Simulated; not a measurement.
# La2CdAu2 (P4/mbm): equation of state with a fit from a Python script

Where is the equilibrium volume of La2CdAu2 (P4/mbm), and how stiff is it? Wanted for La2CdAu2 (P4/mbm): an equation of state with a fit.

Program: the Python package of the program. Level of theory: DFT PBEsol, plane waves, PAW. These are calculated values, not measurements.

**1. The system**

It takes space group P4/mbm (No. 127, tetragonal). The conventional cell has a = 8.155 Å, b = 8.155 Å, c = 4.003 Å, α = 90.00°, β = 90.00°, γ = 90.00°. La (site symmetry m2m) has 6 Au at 3.05 to 3.18 Å in its first shell of neighbours. Cd (site symmetry 4/m) is surrounded by 4 Au at 3.21 Å and 8 La at 3.62 Å. Au (site symmetry m2m) has 1 Au at 2.96 Å and 6 La at 3.05 to 3.18 Å and 2 Cd at 3.21 Å in its first shell of neighbours.

No structure file is read: the coordinates are typed or built in the script.

**2. Script**

la2cdau2.py

```python
# -*- coding: utf-8 -*-
"""Bulk modulus of La2CdAu2 from an E(V) curve."""

import dft
import numpy as np
from scipy.optimize import curve_fit

SETTINGS = {
    "cutoff": 510,
    "occupations": "fermi_dirac",
    "sigma": 0.05,
    "kmesh": (4, 4, 7),
}

vectors0 = np.array([
    [8.155121, 0.0, 0.0],
    [0.0, 8.155121, 0.0],
    [0.0, 0.0, 4.003382],
])
sites = [
    ("La", (0.671994, 0.171994, 0.5)),
    ("La", (0.328006, 0.828006, 0.5)),
    ("La", (0.171994, 0.328006, 0.5)),
    ("La", (0.828006, 0.671994, 0.5)),
    ("Cd", (0.0, 0.0, 0.0)),
    ("Cd", (0.5, 0.5, 0.0)),
    ("Au", (0.128231, 0.628231, 0.0)),
    ("Au", (0.871769, 0.371769, 0.0)),
    ("Au", (0.628231, 0.871769, 0.0)),
    ("Au", (0.371769, 0.128231, 0.0)),
]


def build(cell):
    crystal = dft.Crystal(lattice=dft.Lattice.of(cell))
    for symbol, position in sites:
        crystal = crystal.atom(symbol, position)
    return crystal

def vinet(v, e0, v0, b0, b1):
    eta = (v / v0) ** (1 / 3)
    return e0 + 2 * b0 * v0 / (b1 - 1) ** 2 * (2 - (5 + 3 * b1 * (eta - 1) - 3 * eta) * np.exp(-1.5 * (b1 - 1) * (eta - 1)))


def main():
    # scale the volume, keep shape and fractions
    volumes, energies, pressures = [], [], []
    for scale in np.linspace(0.9, 1.1, 9):
        cell = vectors0 * scale ** (1 / 3)
        model = (
            build(cell).calculation()
            .functional(dft.Functional.PBESOL)
            .basis(SETTINGS["cutoff"])
            .occupations(SETTINGS["occupations"], width=SETTINGS["sigma"])
            .kpoints(*SETTINGS["kmesh"])
            .stress()
        )
        rep = model.run(threads=1).report
        volumes.append(abs(np.linalg.det(cell)) / len(sites))
        energies.append(rep["free_energy_ev"] / len(sites))
        pressures.append(np.trace(rep["stress_gpa"]) / 3)
        print(f"V = {volumes[-1]:8.4f} A^3/atom  F = {energies[-1]:.5f} eV/atom  P = {pressures[-1]:8.3f} GPa")

    guess = (min(energies), volumes[int(np.argmin(energies))], 0.5, 4.5)
    (e0, v0, b0, b1), _ = curve_fit(vinet, np.array(volumes), np.array(energies), p0=guess, maxfev=20000)
    print(f"Vinet fit: V0 = {v0:.4f} A^3/atom, B0 = {160.21766 * b0:.1f} GPa, B1 = {b1:.2f}")
    print("largest residual", round(1000 * float(np.abs(vinet(np.array(volumes), e0, v0, b0, b1) - energies).max()), 3), "meV/atom")


if __name__ == "__main__":
    main()
```

**3. The input behind the calls**

The engine receives this input (first run):

```yaml
crystal:
  lattice:
    - [7.873682755674447, 0.0, 0.0]
    - [0.0, 7.873682755674447, 0.0]
    - [0.0, 0.0, 3.8652228235212553]
  atoms:
    - { symbol: La, position: [0.671994, 0.171994, 0.5] }
    - { symbol: La, position: [0.328006, 0.828006, 0.5] }
    - { symbol: La, position: [0.171994, 0.328006, 0.5] }
    - { symbol: La, position: [0.828006, 0.671994, 0.5] }
    - { symbol: Cd, position: [0.0, 0.0, 0.0] }
    - { symbol: Cd, position: [0.5, 0.5, 0.0] }
    - { symbol: Au, position: [0.128231, 0.628231, 0.0] }
    - { symbol: Au, position: [0.871769, 0.371769, 0.0] }
    - { symbol: Au, position: [0.628231, 0.871769, 0.0] }
    - { symbol: Au, position: [0.371769, 0.128231, 0.0] }
basis:
  ecutwfc: 510.0
kpoints:
  mp_grid:
    grid: [4, 4, 7]
hamiltonian:
  xc: pbesol
scf:
  occupations:
    method: fermi_dirac
    width: 0.05
output:
  stress: true
```

**4. The run**

Launch:

```bash
> python la2cdau2.py
```

Standard output:

```text
V =  23.9624 A^3/atom  F = -9304.85509 eV/atom  P =    5.791 GPa
V =  24.6280 A^3/atom  F = -9304.87359 eV/atom  P =    3.176 GPa
V =  25.2936 A^3/atom  F = -9304.88198 eV/atom  P =    0.922 GPa
V =  25.9593 A^3/atom  F = -9304.88168 eV/atom  P =   -1.021 GPa
V =  26.6249 A^3/atom  F = -9304.87387 eV/atom  P =   -2.696 GPa
V =  27.2905 A^3/atom  F = -9304.85960 eV/atom  P =   -4.138 GPa
V =  27.9561 A^3/atom  F = -9304.83976 eV/atom  P =   -5.379 GPa
V =  28.6218 A^3/atom  F = -9304.81515 eV/atom  P =   -6.446 GPa
V =  29.2874 A^3/atom  F = -9304.78642 eV/atom  P =   -7.360 GPa
Vinet fit: V0 = 25.5980 A^3/atom, B0 = 75.2 GPa, B1 = 4.66
largest residual 0.011 meV/atom
```

It took 9.6 min on 1 thread of Arm Neoverse V1, shared host; peak memory 1 GiB.

**5. Inputs of later runs**

The engine's inputs for some of the other runs:

Run 6, against run 1:

```diff
@@ -3,3 +3,3 @@
-    - [7.873682755674447, 0.0, 0.0]
-    - [0.0, 7.873682755674447, 0.0]
-    - [0.0, 0.0, 3.8652228235212553]
+    - [8.22252175074717, 0.0, 0.0]
+    - [0.0, 8.22252175074717, 0.0]
+    - [0.0, 0.0, 4.036469302117003]
```

Run 7, against run 1:

```diff
@@ -3,3 +3,3 @@
-    - [7.873682755674447, 0.0, 0.0]
-    - [0.0, 7.873682755674447, 0.0]
-    - [0.0, 0.0, 3.8652228235212553]
+    - [8.288835273784304, 0.0, 0.0]
+    - [0.0, 8.288835273784304, 0.0]
+    - [0.0, 0.0, 4.069022879738162]
```

Run 8, against run 1:

```diff
@@ -3,3 +3,3 @@
-    - [7.873682755674447, 0.0, 0.0]
-    - [0.0, 7.873682755674447, 0.0]
-    - [0.0, 0.0, 3.8652228235212553]
+    - [8.354104380574908, 0.0, 0.0]
+    - [0.0, 8.354104380574908, 0.0]
+    - [0.0, 0.0, 4.101063749184683]
```

**6. The engine's runs**

From the records of these 9 runs:

| run | volume (Å³/atom) | energy from run 3 (meV/atom) | pressure (GPa) | SCF cycles | CPU time (s) |
| --- | --- | --- | --- | --- | --- |
| 1 | 23.962 | 26.89 | 5.79 | 7 | 54 |
| 2 | 24.628 | 8.40 | 3.18 | 7 | 58 |
| 3 | 25.294 | 0.00 | 0.92 | 7 | 60 |
| 4 | 25.959 | 0.31 | -1.02 | 7 | 61 |
| 5 | 26.625 | 8.11 | -2.70 | 7 | 62 |
| 6 | 27.291 | 22.38 | -4.14 | 7 | 64 |
| 7 | 27.956 | 42.22 | -5.38 | 8 | 68 |
| 8 | 28.622 | 66.84 | -6.45 | 8 | 69 |
| 9 | 29.287 | 95.56 | -7.36 | 7 | 69 |

Energies are free energies F = E - TS of the smeared occupations. 

**7. Outcome**

| quantity | value |
| --- | --- |
| runs compared | 9 |
| range of energy | 95.56 meV/atom |
| lowest point, volume (Å³/atom) | 25.294 |
| equilibrium volume (fit) | 25.60 Å³/atom |
| bulk modulus (fit) | 75 GPa |

In words: A third-order Birch-Murnaghan fit through the 9 points (the script's own form differs a little) has its minimum at 25.60 Å³ an atom, 3.9 % below the typed cell, with a bulk modulus of 75 GPa and dB/dP = 4.7. From that minimum the energy rises by 27.8 meV an atom on the compressed side and 96.4 meV on the expanded side. Notes:
- Shape and fractional positions are held along the curve, so the bulk modulus is an upper value where they are free to relax.
- Pressure is positive in compression.
- Spin-orbit coupling, which matters for elements this heavy, is left out.
- This cell is a computed structure, which may not be the phase found in nature.
